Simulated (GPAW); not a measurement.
# CrPt2O2 in GPAW: reference runs

Aim: a first look at CrPt2O2 with PBE, on the cell as given.

Program: GPAW 26.7.0. These are calculated values, not measurements. Logs are shortened: lines on timing, memory, paths and dates and some standing lists are left out, and cuts for length are marked. The log counts tension as positive stress, the text compression.

### 1 The cell of the first run

The cell holds a slab with vacuum, 5 atoms: a = 2.928 Å, b = 2.928 Å, c = 21.062 Å, α = 90.00°, β = 90.00°, γ = 120.00°.

### 2 Single point, PBE, collinear spin, ferromagnetic start (the (0 0 1) slab of CrPtO2, cut from the database cell, not relaxed)

run.py reads:

```python
import numpy as np
from ase import Atoms
from ase.dft.bandgap import bandgap
from ase.io import write
from ase.units import Bohr
from gpaw import GPAW, PW
from gpaw.elf import elf_from_dft_calculation

atoms = Atoms(['Pt', 'O', 'Cr', 'O', 'Pt'],
              cell=[[2.9277036637, 0, 0.0],
                    [-1.4638518318, 2.5354657474, 0.0],
                    [0.0, 0.0, 21.06194004]],
              scaled_positions=[[0.6666666667, 0.3333333333, 0.356092553],
                                [0.6666666666, 0.3333333333, 0.4519624307],
                                [0.0, 0.0, 0.5],
                                [0.3333333333, 0.6666666667, 0.5480375693],
                                [0.3333333333, 0.6666666667, 0.643907447]],
              pbc=True)
atoms.set_initial_magnetic_moments([0.0, 0.0, 3.0, 0.0, 0.0])
atoms.pbc = (True, True, False)

calc = GPAW(mode=PW(600),
            xc='PBE',
            kpts={'size': (10, 10, 1), 'gamma': True},
            occupations={'name': 'fermi-dirac', 'width': 0.05},
            nbands=45,
            convergence={'density': 1e-05, 'energy': 1e-05},
            maxiter=150,
            poissonsolver={'dipolelayer': 'xy'},
            txt='gpaw.txt')
atoms.calc = calc
energy = atoms.get_potential_energy()
forces = atoms.get_forces()
calc.write('gs.gpw')
write('result.traj', atoms)
print(f'Energy: {energy:.6f} eV')
print('Forces (eV/A):')
print(forces.round(4))
print('Moments:', calc.get_magnetic_moments().round(3))
print('Fermi level:', round(calc.get_fermi_level(), 4), 'eV')
print(f'Gap: {bandgap(calc)[0]:.4f} eV, direct: {bandgap(calc, direct=True)[0]:.4f} eV')

v = calc.get_electrostatic_potential().mean(axis=(0, 1))
z = np.arange(len(v)) * atoms.cell[2, 2] / len(v)
ef = calc.get_fermi_level()
np.savetxt('planar.dat', np.c_[z, v], fmt='%.4f')
below, above = np.interp([1.5, atoms.cell[2, 2] - 1.5], z, v) - ef
print(f'Work functions: bottom {below:.4f} eV, top {above:.4f} eV')
print('Dipole moment:', *calc.get_dipole_moment().round(5), 'e A')

# fields on the real-space grid
write('density.cube', atoms, data=calc.get_pseudo_density() * Bohr**3)
write('potential.cube', atoms, data=calc.get_electrostatic_potential())
write('spin.cube', atoms, data=(calc.get_pseudo_density(spin=0) - calc.get_pseudo_density(spin=1)) * Bohr**3)
write('elf.cube', atoms, data=elf_from_dft_calculation(calc).data)
```

Potentials or basis: GPAW PAW data sets (gpaw-data 1.2.1), pw.

Started as:

```bash
$ OMP_NUM_THREADS=1 python run.py
```

gpaw.txt:

```text
__  _  _
 | _ |_)|_||  |
 |__||  | ||/\| - 26.7.0

Input parameters:
  mode=PW(ecut=600.0),
  convergence={'density': 1e-05, 'energy': 1e-05},
  kpts=MonkhorstPack(size=(10, 10, 1), gamma=True),
  maxiter=150,
  nbands=45,
  occupations=Occupations(name='fermi-dirac', width=0.05),
  poissonsolver=PoissonSolver(dipolelayer='xy'),
  xc=XC(name='PBE')

Diagonalizing LCAO Hamiltonian
Converting LCAO to pw mode

        Pt

        O

       Cr
           O

           Pt

Atoms  # Å, Bohr magnetons
|   | symbol |         x |        y |         z |    initial magnetic moments |
|---|--------|-----------|----------|-----------|-----------------------------|
| 0 |     Pt |  1.463852 | 0.845155 |  7.500000 | ( 0.0000,  0.0000,  0.0000) |
| 1 |      O |  1.463852 | 0.845155 |  9.519206 | ( 0.0000,  0.0000,  0.0000) |
| 2 |     Cr |  0.000000 | 0.000000 | 10.530970 | ( 0.0000,  0.0000,  3.0000) |
| 3 |      O | -0.000000 | 1.690310 | 11.542734 | ( 0.0000,  0.0000,  0.0000) |
| 4 |     Pt | -0.000000 | 1.690310 | 13.561940 | ( 0.0000,  0.0000,  0.0000) |

Unit cell  # Å
| periodic |         x |        y |         z |   lengths |     angles |
|----------|-----------|----------|-----------|-----------|------------|
|      yes |  2.927704 | 0.000000 |  0.000000 |  2.927704 |  90.000000 |
|      yes | -1.463852 | 2.535466 |  0.000000 |  2.927704 |  90.000000 |
|       no |  0.000000 | 0.000000 | 21.061940 | 21.061940 | 120.000000 |

Number of symmetries: 12
Symmetry operations  # r_c * U_cc + t_c -> r_c
|    | kind |            matrix            |
|----|------|------------------------------|
|  0 |  σ   |  1, 1, 0,  0,-1, 0,  0, 0, 1 |
|  1 |  S6  |  1, 1, 0, -1, 0, 0,  0, 0,-1 |
|  2 |  E   |  1, 0, 0,  0, 1, 0,  0, 0, 1 |
|  3 |  C2  |  1, 0, 0, -1,-1, 0,  0, 0,-1 |
|  4 |  C2  |  0, 1, 0,  1, 0, 0,  0, 0,-1 |
|  5 |  C3  |  0, 1, 0, -1,-1, 0,  0, 0, 1 |
|  6 |  S6  |  0,-1, 0,  1, 1, 0,  0, 0,-1 |
|  7 |  σ   |  0,-1, 0, -1, 0, 0,  0, 0, 1 |
|  8 |  σ   | -1, 0, 0,  1, 1, 0,  0, 0, 1 |
|  9 |  i   | -1, 0, 0,  0,-1, 0,  0, 0,-1 |
| 10 |  C3  | -1,-1, 0,  1, 0, 0,  0, 0, 1 |
| 11 |  C2  | -1,-1, 0,  0, 1, 0,  0, 0,-1 |

BZ-sampling:
  Number of BZ points: 100
  Number of IBZ points: 14

  Monkhorst-Pack size: [10, 10, 1]
  Monkhorst-Pack shift: [0.05, 0.05, 0.0]

K-points  # in reciprocal-cell coordinates
|     |                                coordinates |     weight |
|-----|--------------------------------------------|------------|
|   0 | (  0.00000000,   0.00000000,   0.00000000) | 0.01000000 |
|   1 | (  0.10000000,   0.00000000,   0.00000000) | 0.06000000 |
|   2 | (  0.20000000,  -0.10000000,   0.00000000) | 0.06000000 |
|   3 | (  0.20000000,   0.00000000,   0.00000000) | 0.06000000 |
|   4 | (  0.30000000,  -0.10000000,   0.00000000) | 0.12000000 |
|   5 | (  0.30000000,   0.00000000,   0.00000000) | 0.06000000 |
|   6 | (  0.40000000,  -0.20000000,   0.00000000) | 0.06000000 |
|   7 | (  0.40000000,  -0.10000000,   0.00000000) | 0.12000000 |
|   8 | (  0.40000000,   0.00000000,   0.00000000) | 0.06000000 |
|   9 | (  0.40000000,   0.30000000,   0.00000000) | 0.06000000 |
| ... |                                            |            |
|  13 | (  0.50000000,   0.50000000,   0.00000000) | 0.03000000 |

Plane wave coefficients: 5240
Cutoff: 600.0 eV

Spin-components: 2 (collinear spins)
Bands:           45
Projectors:      28
Spin-degeneracy: 1
Datatype:        complex128

Parallelization:
  kpt:    1
  domain: 1
  band:   1

Density:
  Valence electrons: 50.0
  Components: 2
  Grid points: [ 18  18 120]
  Charge: 0.0  # |e|

Potential:
  Grid points: [ 18  18 120]

species:
  Pt:
    name:    Platinum
    Z:       78.0
    valence: 16
    core:    62
    charge:  0.0  # [|e|]
    compensation charges:
      type: gauss
      rc: 0.41  # [Å]
      lmax: 2
    cutoffs:
      filter: 2.26  # [Å]
      core: 2.26  # [Å]
    projectors
    | kind |    occ | energy [eV] | rcut [Å] |
    |------|--------|-------------|----------|
    |   6s |  1.000 |      -5.628 |    1.307 |
    |   5p |  6.000 |     -56.051 |    1.371 |
    |   6p |  0.000 |      -0.845 |    1.371 |
    |   5d |  9.000 |      -6.153 |    1.307 |
    |    s |        |      21.583 |    1.307 |
    |    d |        |      21.058 |    1.307 |

    Using partial waves for Pt as LCAO basis

  O:
    name:    Oxygen
    Z:       8.0
    valence: 6
    core:    2
    charge:  0.0  # [|e|]
    compensation charges:
      type: gauss
      rc: 0.21  # [Å]
      lmax: 2
    cutoffs:
      filter: 1.17  # [Å]
      core: 0.83  # [Å]
    projectors
    | kind |    occ | energy [eV] | rcut [Å] |
    |------|--------|-------------|----------|
    |   2s |  2.000 |     -23.961 |    0.688 |
    |   2p |  4.000 |      -9.029 |    0.598 |
    |    s |        |       3.251 |    0.688 |
    |    p |        |      18.182 |    0.598 |
    |    d |        |       0.000 |    0.619 |

    Using partial waves for O as LCAO basis

  Cr:
    name:    Chromium
    Z:       24.0
    valence: 6
    core:    18
    charge:  0.0  # [|e|]
    compensation charges:
      type: gauss
      rc: 0.35  # [Å]
      lmax: 2
    cutoffs:
      filter: 2.14  # [Å]
      core: 3.04  # [Å]
    projectors
    | kind |    occ | energy [eV] | rcut [Å] |
    |------|--------|-------------|----------|
    |   4s |  1.000 |      -4.007 |    1.164 |
    |   4p |  0.000 |      -0.989 |    1.217 |
    |   3d |  5.000 |      -2.913 |    1.111 |
    |    s |        |      23.205 |    1.164 |
    |    p |        |      26.223 |    1.217 |
    |    d |        |      24.299 |    1.111 |

    Using partial waves for Cr as LCAO basis

Reference energy: -1033414.807587  # eV

eigensolver:
  PPCG
  Converge bands: occupied
  niter=2

density mixing:
  MSR1-Mixer
  Pratt-step length: 0.05
  Maximum mixing coefficient: 0.75
  Old densities: 10
  SVD Regularization: 0.005
  Good broyden scale: 1.0
  Trust region scale: 1.0
  Backstep threshold: 4.0
  History deletion threshold: 6.0
  Fourier metric: weight=20.0, sigma=0.015

occupation numbers:
  Fermi-Dirac:
    width: 0.0500  # eV

<gpaw.new.pw.poisson.DipoleLayerPWPoissonSolver object>
xc functional:
  name: PBE with 2 nearest neighbor stencil

convergence criteria:
- Maximum integral of absolute [dens]ity change: 1e-05 electrons / valence electron
- Maximum [total energy] change in last 3 cyles: 1e-05 eV / valence electron
- Maximum integral of absolute [eigenst]ate change: 4e-08 eV^2 / valence electron
maximum number of iterations: 150

SCF iterations
|iter     | |      energy | eigst |  dens |  magmom |
|---------|-|-------------|-------|-------|---------|
|iter:   1| |  -44.774550 | +0.29 |       |  +2.9813|
|iter:   2| |  -46.851428 | -0.71 | -0.58 |  +2.9005|
|iter:   3| |  -37.401380 | -1.53 | -0.66 |  +2.8525|
|iter:   4| |  -48.045106 | -0.81 | -0.78 |  +2.7205|
|iter:   5| |  -34.833788 | -1.37 | -0.55 |  +2.3908|
|iter:   6| |  -34.620791 | -2.65 | -1.13 |  +2.2900|
|iter:   7| |  -34.709191 | -2.58 | -1.25 |  +2.0945|
|iter:   8| |  -34.793468 | -2.60 | -1.38 |  +1.8527|
|iter:   9| |  -34.910051 | -2.70 | -1.58 |  +1.5839|
|iter:  10| |  -34.982189 | -2.79 | -1.75 |  +1.3123|
|iter:  11| |  -34.984020 | -3.15 | -1.82 |  +1.2045|
|iter:  12| |  -34.984866 | -3.67 | -2.10 |  +1.1892|
|iter:  13| |  -34.986216 | -3.75 | -2.39 |  +1.1037|
|iter:  14| |  -34.986233 | -4.54 | -2.60 |  +1.1414|
|iter:  15| |  -34.986238c| -5.54 | -3.01 |  +1.1447|
|iter:  16| |  -34.986268c| -5.87 | -3.26 |  +1.1410|
|iter:  17| |  -34.986243c| -6.30 | -3.40 |  +1.1438|
|iter:  18| |  -34.986244c| -7.52c| -4.21 |  +1.1439|
|iter:  19| |  -34.986242c| -7.60c| -4.65 |  +1.1442|
|iter:  20| |  -34.986242c| -8.19c| -5.29c|  +1.1441|

Converged in 20 steps
Energy contributions relative to reference atoms: (reference = -1033414.807587)

Energy contributions:
  Kinetic:         -16.122884
  Coulomb:           5.644915
  Zero:             -0.636890
  External:          0.000000
  Xc:              -23.860314
  Entropy:          -0.022141
  Spinorbit:         0.000000
  ----------------------------
  Free energy:     -34.997313
  Extrapolated:    -34.986242

dipole moment: (-3.588370, -6.215239, 0.000127)  # |e|*Ang

Total magnetic moment: (0.000000, 0.000000, 1.144131)

Local magnetic moments
|        x |        y |         z |
|----------|----------|-----------|
| 0.000000 | 0.000000 | -0.573353 |  # Pt   0
| 0.000000 | 0.000000 | -0.071117 |  # O    1
| 0.000000 | 0.000000 |  2.455360 |  # Cr   2
| 0.000000 | 0.000000 | -0.071117 |  # O    3
| 0.000000 | 0.000000 | -0.573353 |  # Pt   4

Fermi level: 0.337
Eigenvalues  # (at kpt = [0.000, 0.000, 0.000])
| band index |      eig [eV] | occ [0-1] |      eig [eV] | occ [0-1] |
|------------|---------------|-----------|---------------|-----------|
|          0 |       -51.567 |     1.000 |       -52.064 |     1.000 |
|        ... |               |           |               |           |
|         19 |        -1.824 |     1.000 |        -2.140 |     1.000 |
|         20 |        -1.111 |     1.000 |        -0.940 |     1.000 |
|         21 |        -1.107 |     1.000 |        -0.590 |     1.000 |
|         22 |        -1.043 |     1.000 |        -0.590 |     1.000 |
|         23 |        -0.353 |     1.000 |        -0.361 |     1.000 |
|         24 |        -0.353 |     1.000 |        -0.235 |     1.000 |
[... 8 lines left out ...]
|         33 |         5.586 |     0.000 |         5.498 |     0.000 |
|         34 |         6.355 |     0.000 |         6.254 |     0.000 |
|        ... |               |           |               |           |
|         44 |        15.383 |     0.000 |        15.292 |     0.000 |

No gap
No difference between direct/indirect transitions
vacuum-level: 5.691  # V
Workfunctions: 5.353, 5.353 eV (top, bottom)

Forces  # eV/Ang
|        x |        y |        z |
|----------|----------|----------|
| -0.00000 | -0.00000 | -1.14782 |  # Pt   0
|  0.00000 |  0.00000 |  0.82303 |  # O    1
|  0.00000 | -0.00000 |  0.00000 |  # Cr   2
| -0.00000 | -0.00000 | -0.82303 |  # O    3
|  0.00000 |  0.00000 |  1.14782 |  # Pt   4

# Writing to gs.gpw (mode='')
```

It took 4.7 min on 1 thread of Arm Neoverse V1, shared host; peak memory 0.36 GiB.

Results:

```
Free energy                     : -34.9973 eV
Largest force                   : 1.148 eV/Å
Band gap on the k mesh          : none (metal or under the smearing width)
Net moment                      : 1.14 μB per cell
Site moments                    : Pt -0.57; O -0.07; Cr +2.46 μB
Dipole across the slab          : 0.00 e·Å
Work function of the upper face : 5.35 eV
Work function of the lower face : 5.35 eV
```

Forces in eV/Å, atoms in the order of the input:
```
Pt   0.000  0.000 -1.148
O    0.000  0.000  0.823
Cr   0.000  0.000  0.000
O    0.000  0.000 -0.823
Pt   0.000  0.000  1.148
```

Caveat: these data sets are soft for forces on short bonds; semilocal functionals often make such compounds metallic where correlation or magnetic order opens a gap, which also shifts bond lengths; only a ferromagnetic start was run, and an antiferromagnetic order may lie lower in energy.
